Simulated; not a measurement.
# FGaH₄O₂Si: one molecule under many settings

How do the results and run time of FGaH₄O₂Si respond when the settings are drawn wide?

Computed with an electronic-structure code, Gaussian basis. Level: the settings change from run to run.

**1. The molecule**

An earlier PBE0-D4 in a triple-zeta def2 set relaxation fixed the geometry.

9 atoms, charge 0, spin multiplicity 1.

Atoms are counted from 1 here; the program's logs count them from 0.

Bond lengths: O1–Ga2 1.760 Å, O1–H6 0.961 Å, Ga2–F3 1.748 Å, Ga2–O4 1.750 Å, O4–Si5 1.640 Å, Si5–H7 1.487 Å, Si5–H8 1.484 Å, Si5–H9 1.487 Å. Angles: Ga2–O1–H6 112.7°, O1–Ga2–F3 119.5°, O1–Ga2–O4 121.7°, F3–Ga2–O4 118.8°, Ga2–O4–Si5 138.3°, O4–Si5–H7 110.8°, O4–Si5–H8 107.8°, O4–Si5–H9 110.7°, H7–Si5–H8 109.4°, H7–Si5–H9 108.7°, H8–Si5–H9 109.4°.

**2. wPBEh/cc-pVTZ-DK**

File in.yaml:

```yaml
crystal:
  periodic: [false, false, false]
  atoms:
    - {symbol: O, position_ang: [-2.341531, 1.494996, 0.865505]}
    - {symbol: Ga, position_ang: [-0.692072, 1.008883, 0.490694]}
    - {symbol: F, position_ang: [0.625127, 2.110476, 0.816806]}
    - {symbol: O, position_ang: [-0.330131, -0.555900, -0.203785]}
    - {symbol: Si, position_ang: [0.985467, -1.406460, -0.688801]}
    - {symbol: H, position_ang: [-2.391487, 2.377690, 1.241328]}
    - {symbol: H, position_ang: [1.721072, -0.677734, -1.756470]}
    - {symbol: H, position_ang: [0.513484, -2.710035, -1.217402]}
    - {symbol: H, position_ang: [1.910091, -1.641927, 0.452135]}
basis:
  gaussian: {orbitals: cc-pVTZ-DK}
hamiltonian: {xc: {name: wPBEh}}
output: {forces: true}
```

On the command line:

```
$ dft run in.yaml --threads 4 --pin off --events-out ev --progress --plain --max-ram 10444MiB
```

The program printed (excerpt; [...] marks lines left out):

```text
Functional definition: wPBEh
  name "wPBEh"
  cite "Heyd, Scuseria & Ernzerhof, J. Chem. Phys. 118, 8207 (2003) doi:10.1063/1.1564060"
  cite "Krukau, Vydrov, Izmaylov & Scuseria, J. Chem. Phys. 125, 224106 (2006) doi:10.1063/1.2404663"
  cite "Heyd & Scuseria, J. Chem. Phys. 120, 7274 (2004) doi:10.1063/1.1668634"
  cite "Ernzerhof & Perdew, J. Chem. Phys. 109, 3313 (1998) doi:10.1063/1.476928"
  cite "Perdew, Burke & Ernzerhof, Phys. Rev. Lett. 77, 3865 (1996) doi:10.1103/PhysRevLett.77.3865"
  parent pbe
[...]
1419 factors; their error is unknown
110 factors; integrals over basis functions are off by at most 6.1e-7 eV
[...]
mean field -67661.70589019 eV, -2486.5218287130 hartree, gradient 5.1e-5 eV, S^2 0.000000; 0 other end points of the search recorded, 0 dependent functions left out
[...]
reference -67661.70594171 eV, -2486.5218306063 hartree; 37, 37 occupied and 186, 186 virtual orbitals, 1419 factors
Total energy: -67661.70594171 eV, -2486.5218306063 hartree
Relativity: scalar
Atom 0 at    -2.341531     1.494996     0.865505 Å, force     0.101272    -0.031150    -0.023836 eV/Å
Atom 1 at    -0.692072     1.008883     0.490694 Å, force    -0.067471    -0.006829     0.004439 eV/Å
Atom 2 at     0.625127     2.110476     0.816806 Å, force    -0.043281    -0.040629    -0.012347 eV/Å
Atom 3 at    -0.330131    -0.555900    -0.203785 Å, force    -0.307763     0.264669     0.141137 eV/Å
Atom 4 at     0.985467    -1.406460    -0.688801 Å, force     0.243353    -0.109104    -0.068860 eV/Å
Atom 5 at    -2.391487     2.377690     1.241328 Å, force     0.056615    -0.052526    -0.028098 eV/Å
Atom 6 at     1.721072    -0.677734    -1.756470 Å, force     0.016254     0.006635    -0.022902 eV/Å
Atom 7 at     0.513484    -2.710035    -1.217402 Å, force    -0.019054    -0.020059    -0.007120 eV/Å
Atom 8 at     1.910091    -1.641927     0.452135 Å, force     0.020074    -0.011007     0.017588 eV/Å
Dipole moment:    -0.113844     0.114232     0.059846 e Å
```

It took 4 s on 4 threads of Intel Xeon Platinum 8488C, shared host; peak memory 0.71 GiB.

Largest force 0.430 eV/Å, dipole 0.83 D.

**3. B2GP-PLYP/def2-SVPD**

This run has atoms shaken by 0.03 Å.

File in.yaml:

```yaml
crystal:
  periodic: [false, false, false]
  atoms:
    - {symbol: O, position_ang: [-2.382846, 1.449407, 0.840494]}
    - {symbol: Ga, position_ang: [-0.641750, 0.982695, 0.486378]}
    - {symbol: F, position_ang: [0.648464, 2.197298, 0.833430]}
    - {symbol: O, position_ang: [-0.330695, -0.553227, -0.248041]}
    - {symbol: Si, position_ang: [0.958015, -1.419297, -0.728595]}
    - {symbol: H, position_ang: [-2.312431, 2.403956, 1.235973]}
    - {symbol: H, position_ang: [1.771632, -0.644978, -1.757053]}
    - {symbol: H, position_ang: [0.502649, -2.718268, -1.177500]}
    - {symbol: H, position_ang: [1.913396, -1.661970, 0.455069]}
basis:
  gaussian: {orbitals: def2-SVPD}
hamiltonian: {xc: {name: B2GP-PLYP}}
```

Launched as before.

The program printed (excerpt; [...] marks lines left out):

```text
Functional definition: B2GP-PLYP
  name "B2GP-PLYP"
  cite "Karton, Tarnopolsky, Lamère, Schatz & Martin, J. Phys. Chem. A 112, 12868 (2008) doi:10.1021/jp801805p"
  cite "Becke, Phys. Rev. A 38, 3098 (1988) doi:10.1103/PhysRevA.38.3098"
  cite "Lee, Yang & Parr, Phys. Rev. B 37, 785 (1988) doi:10.1103/PhysRevB.37.785"
[...]
1570 factors; integrals over basis functions are off by at most 1.3e-3 eV
[...]
mean field -67085.79006342 eV, -2465.3573124492 hartree, gradient 4.4e-6 eV, S^2 0.000000; 0 other end points of the search recorded, 0 dependent functions left out
17 core orbitals not correlated: weight in the atoms' cores, before any rotation towards them, 1.000 or more for the frozen orbitals, at most 0.000 for the correlated occupied ones
reference -67085.79021447 eV, -2465.3573180000 hartree; 20, 20 occupied and 126, 126 virtual orbitals, 1570 factors
second order -28.98690175 eV of doubles, -0.00000000 eV of singles
Total energy: -67096.22549910 eV, -2465.7408076368 hartree
```

It took 3.7 s on 4 threads of Intel Xeon Platinum 8488C, shared host; peak memory 0.48 GiB.

**4. revPBE/ANO-RCC-VTZP**

Set apart from the defaults: finite nuclei, D4 dispersion, relativity set to none.

File in.yaml:

```yaml
crystal:
  periodic: [false, false, false]
  atoms:
    - {symbol: O, position_ang: [-2.341531, 1.494996, 0.865505]}
    - {symbol: Ga, position_ang: [-0.692072, 1.008883, 0.490694]}
    - {symbol: F, position_ang: [0.625127, 2.110476, 0.816806]}
    - {symbol: O, position_ang: [-0.330131, -0.555900, -0.203785]}
    - {symbol: Si, position_ang: [0.985467, -1.406460, -0.688801]}
    - {symbol: H, position_ang: [-2.391487, 2.377690, 1.241328]}
    - {symbol: H, position_ang: [1.721072, -0.677734, -1.756470]}
    - {symbol: H, position_ang: [0.513484, -2.710035, -1.217402]}
    - {symbol: H, position_ang: [1.910091, -1.641927, 0.452135]}
basis:
  gaussian: {orbitals: ANO-RCC-VTZP, nuclear_model: gaussian}
hamiltonian: {xc: {name: revPBE}, dispersion: d4, pseudopotentials: {relativity: none}}
output: {forces: true}
```

Same command.

The program printed (excerpt; [...] marks lines left out):

```text
Functional definition: revPBE
  name "revPBE"
  cite "Zhang & Yang, Phys. Rev. Lett. 80, 890 (1998) doi:10.1103/PhysRevLett.80.890"
  cite "Perdew, Burke & Ernzerhof, Phys. Rev. Lett. 77, 3865 (1996) doi:10.1103/PhysRevLett.77.3865"
[...]
1662 factors; their error is unknown
[...]
mean field -66829.11891418 eV, -2455.9248216925 hartree, gradient 1.9e-5 eV, S^2 0.000000; 0 other end points of the search recorded, 0 dependent functions left out
[...]
reference -66829.11901483 eV, -2455.9248253911 hartree; 37, 37 occupied and 186, 186 virtual orbitals, 1662 factors
WARN: the results are in doubt because the basis set is contracted for relativity, which is off
Total energy: -66829.61879349 eV, -2455.9431919183 hartree
Atom 0 at    -2.341531     1.494996     0.865505 Å, force    -0.574736    -0.269253    -0.053420 eV/Å
Atom 1 at    -0.692072     1.008883     0.490694 Å, force     0.001088    -0.261039    -0.109013 eV/Å
Atom 2 at     0.625127     2.110476     0.816806 Å, force     0.531439     0.450968     0.134469 eV/Å
Atom 3 at    -0.330131    -0.555900    -0.203785 Å, force    -0.589036     0.080023     0.089429 eV/Å
Atom 4 at     0.985467    -1.406460    -0.688801 Å, force     0.519943    -0.315133    -0.182478 eV/Å
Atom 5 at    -2.391487     2.377690     1.241328 Å, force    -0.013981     0.413302     0.174743 eV/Å
Atom 6 at     1.721072    -0.677734    -1.756470 Å, force     0.087381     0.091954    -0.137699 eV/Å
Atom 7 at     0.513484    -2.710035    -1.217402 Å, force    -0.073811    -0.159199    -0.062913 eV/Å
Atom 8 at     1.910091    -1.641927     0.452135 Å, force     0.111712    -0.031622     0.146882 eV/Å
Dipole moment:    -0.114703     0.098161     0.053164 e Å
In doubt: the basis set is contracted for relativity, which is off
```

Wall time 4.7 s (4 threads of Intel Xeon Platinum 8488C, shared host); peak memory 0.45 GiB.

Largest force 0.710 eV/Å, dipole 0.77 D. The log holds a warning on this run.

**5. PBE0-DH/def2-SVPD**

Options: multiplicity 3, atoms shaken by 0.03 Å, the search for lower states set to light.

File in.yaml:

```yaml
crystal:
  periodic: [false, false, false]
  atoms:
    - {symbol: O, position_ang: [-2.346129, 1.429251, 0.914106]}
    - {symbol: Ga, position_ang: [-0.747540, 1.012077, 0.509613]}
    - {symbol: F, position_ang: [0.630295, 2.124141, 0.824827]}
    - {symbol: O, position_ang: [-0.336318, -0.603162, -0.142771]}
    - {symbol: Si, position_ang: [0.948942, -1.464378, -0.712650]}
    - {symbol: H, position_ang: [-2.422679, 2.358679, 1.277948]}
    - {symbol: H, position_ang: [1.755009, -0.653988, -1.792333]}
    - {symbol: H, position_ang: [0.538632, -2.720109, -1.239391]}
    - {symbol: H, position_ang: [1.958524, -1.632734, 0.468530]}
basis:
  gaussian: {orbitals: def2-SVPD}
magnetization: {spin_polarized: true, initial_magnetization: 2}
hamiltonian: {xc: {name: PBE0-DH}}
scf: {lower_state_search: light}
output: {forces: true}
```

Launched as before.

The program printed (excerpt; [...] marks lines left out):

```text
Functional definition: PBE0-DH
  name "PBE0-DH"
  cite "Brémond & Adamo, J. Chem. Phys. 135, 024106 (2011) doi:10.1063/1.3604569"
  cite "Perdew, Burke & Ernzerhof, Phys. Rev. Lett. 77, 3865 (1996) doi:10.1103/PhysRevLett.77.3865"
[...]
1570 factors; integrals over basis functions are off by at most 1.2e-3 eV
[...]
mean field -67089.69588248 eV, -2465.5008486520 hartree, gradient 6.7e-6 eV, S^2 2.016145; 6 other end points of the search recorded, 0 dependent functions left out
17 core orbitals not correlated: weight in the atoms' cores, before any rotation towards them, 1.000 or more for the frozen orbitals, at most 0.000 for the correlated occupied ones
reference -67089.69591639 eV, -2465.5008498981 hartree; 21, 19 occupied and 125, 127 virtual orbitals, 1570 factors
second order -30.62619249 eV of doubles, -0.00000000 eV of singles
[...]
Total energy: -67093.52419045 eV, -2465.6415363749 hartree
Atom 0 at    -2.346129     1.429251     0.914106 Å, force    -2.798727     2.350166     1.541133 eV/Å
Atom 1 at    -0.747540     1.012077     0.509613 Å, force     1.928275     3.090434     0.111950 eV/Å
Atom 2 at     0.630295     2.124141     0.824827 Å, force     0.092133    -0.020549     0.216896 eV/Å
Atom 3 at    -0.336318    -0.603162    -0.142771 Å, force    -0.004400    -2.933519    -0.642989 eV/Å
Atom 4 at     0.948942    -1.464378    -0.712650 Å, force     2.286197     0.274138    -0.724441 eV/Å
Atom 5 at    -2.422679     2.358679     1.277948 Å, force    -0.010634    -1.689281    -0.625214 eV/Å
Atom 6 at     1.755009    -0.653988    -1.792333 Å, force    -0.584626    -0.307915     0.892690 eV/Å
Atom 7 at     0.538632    -2.720109    -1.239391 Å, force    -0.310858    -1.065900    -0.332403 eV/Å
Atom 8 at     1.958524    -1.632734     0.468530 Å, force    -0.597361     0.302426    -0.437622 eV/Å
Dipole moment:     0.371869    -0.863003    -0.275846 e Å
```

It took 36 s on 4 threads of Intel Xeon Platinum 8488C, shared host; peak memory 0.99 GiB.

Largest force 3.966 eV/Å, dipole 4.70 D, ⟨S²⟩ 2.016.

**6. wB97M-V/pcseg-2**

File in.yaml:

```yaml
crystal:
  periodic: [false, false, false]
  atoms:
    - {symbol: O, position_ang: [-2.341531, 1.494996, 0.865505]}
    - {symbol: Ga, position_ang: [-0.692072, 1.008883, 0.490694]}
    - {symbol: F, position_ang: [0.625127, 2.110476, 0.816806]}
    - {symbol: O, position_ang: [-0.330131, -0.555900, -0.203785]}
    - {symbol: Si, position_ang: [0.985467, -1.406460, -0.688801]}
    - {symbol: H, position_ang: [-2.391487, 2.377690, 1.241328]}
    - {symbol: H, position_ang: [1.721072, -0.677734, -1.756470]}
    - {symbol: H, position_ang: [0.513484, -2.710035, -1.217402]}
    - {symbol: H, position_ang: [1.910091, -1.641927, 0.452135]}
basis:
  gaussian: {orbitals: pcseg-2}
hamiltonian: {xc: {name: wB97M-V}}
output: {forces: true}
```

Launched as before.

The program printed (excerpt; [...] marks lines left out):

```text
Functional definition: wB97M-V
  name "wB97M-V"
  cite "Mardirossian & Head-Gordon, J. Chem. Phys. 144, 214110 (2016) doi:10.1063/1.4952647"
  cite "Becke, J. Chem. Phys. 107, 8554 (1997) doi:10.1063/1.475007"
  cite "Vydrov & Van Voorhis, J. Chem. Phys. 133, 244103 (2010) doi:10.1063/1.3521275"
  # Of w^i u^j: cxij and so on, Table III.
[...]
  gx(w, u) = 1 - cx + cx01*u + cx10*w
  gss(w, u) = css00 + css04*u^4 + css10*w + css20*w^2 + css43*w^4*u^3
  gos(w, u) = cos00 + cos10*w + (cos20 + cos21*u)*w^2 + (cos60 + cos61*u)*w^6
[...]
      + integral(e_c_pw_mod_opposite_spin*gos(b97_w_opposite, b97_u_opposite)) + vv10(b, c)
1317 factors; their error is unknown
286 factors; integrals over basis functions are off by at most 1.2e-5 eV
[...]
Total energy: -67134.24514027 eV, -2467.1380036791 hartree
Atom 0 at    -2.341531     1.494996     0.865505 Å, force    -0.006540     0.114587     0.048575 eV/Å
Atom 1 at    -0.692072     1.008883     0.490694 Å, force    -0.034502    -0.024625    -0.006915 eV/Å
Atom 2 at     0.625127     2.110476     0.816806 Å, force     0.044652     0.024003     0.005789 eV/Å
Atom 3 at    -0.330131    -0.555900    -0.203785 Å, force     0.003935     0.007778     0.002845 eV/Å
Atom 4 at     0.985467    -1.406460    -0.688801 Å, force     0.165357    -0.170907    -0.087379 eV/Å
Atom 5 at    -2.391487     2.377690     1.241328 Å, force    -0.044946    -0.064674    -0.022662 eV/Å
Atom 6 at     1.721072    -0.677734    -1.756470 Å, force    -0.088847    -0.080358     0.129358 eV/Å
Atom 7 at     0.513484    -2.710035    -1.217402 Å, force     0.071397     0.160281     0.063671 eV/Å
Atom 8 at     1.910091    -1.641927     0.452135 Å, force    -0.110506     0.033916    -0.133281 eV/Å
Dipole moment:    -0.089199     0.111307     0.056088 e Å
```

Run time: 7.5 s. Hardware: 4 threads of Intel Xeon Platinum 8488C, shared host; peak memory 0.83 GiB.

Largest force 0.253 eV/Å, dipole 0.74 D.

(Part 1 of 2 ends here.)
